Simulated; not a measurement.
# Molecular dynamics of K$_{3}$ScV$_{2}$O$_{8}$

input.yaml

```yaml
accuracy: low
crystal:
  lattice:
    - [5.879076, 0.0, 0.0]
    - [-2.939538, 5.091429, 0.0]
    - [0.0, 0.0, 7.624092]
  atoms:
    - { symbol: K, position: [0.61342475, 0.3246759, 0.24555581] }
    - { symbol: K, position: [0.34358446, 0.65324896, 0.69157339] }
    - { symbol: K, position: [-0.0342038, -0.08443538, 0.00584036] }
    - { symbol: Sc, position: [0.005979, -0.01938433, 0.48228062] }
    - { symbol: V, position: [0.6837147, 0.35610568, 0.71311376], spin: 1.5 }
    - { symbol: V, position: [0.33979097, 0.6453032, 0.23664779], spin: 1.5 }
    - { symbol: O, position: [0.71429932, 0.36413091, 0.93482606] }
    - { symbol: O, position: [0.3993207, 0.68545759, 0.01634067] }
    - { symbol: O, position: [0.36326522, 0.21722372, 0.63168163] }
    - { symbol: O, position: [0.83448113, 0.21814682, 0.59561256] }
    - { symbol: O, position: [0.8607545, 0.71125632, 0.661788] }
    - { symbol: O, position: [0.17164627, 0.31729306, 0.31223769] }
    - { symbol: O, position: [0.22912947, 0.83385416, 0.35904554] }
    - { symbol: O, position: [0.66555859, 0.79852917, 0.29288734] }
magnetization:
  spin_polarized: true
basis:
  ecutwfc: 420.0
kpoints:
  mp_grid: { grid: [2, 2, 1] }
hamiltonian:
  xc: pbe
scf:
  occupations: { method: fermi_dirac, width: 0.05 }
  lower_state_search: "off"
md:
  timestep: 1
  n_steps: 190
  ensemble: nvt_nose_hoover
  temperature: 1170.0
  initial_velocities: maxwell_boltzmann
  seed: 419671
  nose_hoover: { tau: 200.0, chain_length: 3 }
```

Run as:

```bash
$ dft run input.yaml --threads 1 --pin off --max-ram 3072MiB --backend cpu --events-out ev --progress --plain --runs-dir out
```

It goes on from the last frame of an earlier run, with new velocities.

Output, in part (warnings, step lines):

```
WARN: the starting moments were not kept: the SCF closed with an absolute magnetisation of 7.9e-6 μB, where they sum to 3 μB in size (2 sites). That is at most 0.1 of that sum. Measured as dr2_m measures the in/out step, that magnetisation stands 6.4e-12 eV from none, at or under the dr2_threshold …
md step     0: t =     0.00 fs  T =  1170.0 K  F+E_penalty+E_count = -17128.30093244 eV  E_kin = 1.966045 eV  conserved = -17126.33488785 eV  (20 SCF iters)
md step     1: t =     1.00 fs  T =  1199.4 K  F+E_penalty+E_count = -17128.35030144 eV  E_kin = 2.015437 eV  conserved = -17126.33486415 eV  (10 SCF iters)
md step     2: t =     2.00 fs  T =  1220.5 K  F+E_penalty+E_count = -17128.38573549 eV  E_kin = 2.050920 eV  conserved = -17126.33481226 eV  (10 SCF iters)
md step     3: t =     3.00 fs  T =  1233.7 K  F+E_penalty+E_count = -17128.40785729 eV  E_kin = 2.073101 eV  conserved = -17126.33474597 eV  (9 SCF iters)
md step     4: t =     4.00 fs  T =  1239.5 K  F+E_penalty+E_count = -17128.41759544 eV  E_kin = 2.082900 eV  conserved = -17126.33467265 eV  (10 SCF iters)
md step     5: t =     5.00 fs  T =  1238.7 K  F+E_penalty+E_count = -17128.41605846 eV  E_kin = 2.081422 eV  conserved = -17126.33459476 eV  (10 SCF iters)
md step     6: t =     6.00 fs  T =  1231.8 K  F+E_penalty+E_count = -17128.40448688 eV  E_kin = 2.069909 eV  conserved = -17126.33451065 eV  (10 SCF iters)
md step     7: t =     7.00 fs  T =  1219.8 K  F+E_penalty+E_count = -17128.38426716 eV  E_kin = 2.049754 eV  conserved = -17126.33441623 eV  (10 SCF iters)
[... lines left out ...]
md step   190: t =   190.00 fs  T =  1041.1 K  F+E_penalty+E_count = -17127.87013799 eV  E_kin = 1.749513 eV  conserved = -17126.33329776 eV  (9 SCF iters)
```

The steps, from the saved trajectory:

```csv
time (fs),T (K),potential energy less start (eV),conserved less start (meV/atom)
0.0,1170,0.000,0.00
6.0,1232,-0.104,0.03
12.0,1121,0.083,0.08
18.0,1100,0.118,0.10
24.0,1199,-0.049,0.00
30.0,1044,0.213,0.04
36.0,782,0.653,0.15
42.0,838,0.561,0.10
48.0,1033,0.234,0.05
54.0,1153,0.036,0.02
60.0,1087,0.149,0.02
66.0,943,0.396,0.13
72.0,1017,0.273,0.00
78.0,909,0.458,0.04
84.0,679,0.851,0.15
90.0,774,0.695,0.14
96.0,1124,0.111,0.00
102.0,1182,0.023,0.00
108.0,996,0.345,0.14
114.0,1029,0.296,0.05
120.0,1028,0.307,0.05
126.0,940,0.466,0.13
132.0,999,0.375,0.06
138.0,1030,0.334,0.08
144.0,1132,0.174,0.11
150.0,1363,-0.201,-0.01
156.0,1275,-0.038,0.03
162.0,992,0.452,0.13
168.0,894,0.628,0.13
174.0,1020,0.428,0.07
180.0,1067,0.363,-0.01
186.0,887,0.681,0.22
```

The run went to its last step. The conserved energy stayed within 0.23 meV per atom of its start (net change 0.11 meV per atom), so the integration is sound. A run of 0.19 ps of so small a system gives no equilibrium averages. No Hubbard correction was used and the magnetic state wasn't searched. Limits of this set-up: coarse k mesh, low accuracy level.

Mean squared displacements from the first frame to the last, about the centre of mass: K 0.48 Å², Sc 0.01 Å², V 0.04 Å², O 0.22 Å².

Last frame:

```xyz
14
Lattice="5.8791 0.0000 0.0000 -2.9395 5.0914 0.0000 0.0000 0.0000 7.6241" Properties=species:S:1:pos:R:3
K 2.991 1.582 1.901
K 0.300 3.118 5.384
K -0.070 0.560 -0.432
Sc 0.151 -0.132 3.654
V 2.941 1.649 5.369
V 0.043 3.263 1.997
O 2.435 1.812 6.949
O -0.199 3.578 0.356
O 1.741 0.821 4.564
O 4.400 1.118 4.935
O 3.103 3.363 5.032
O 0.188 1.433 2.292
O -1.287 3.746 2.883
O 1.439 4.186 2.485
```

Time of the run: 22 min on 1 thread of Intel(R) Xeon(R) Platinum 8375C CPU @ 2.90GHz (Ice Lake), on a shared host, peak memory 0.67 GiB.
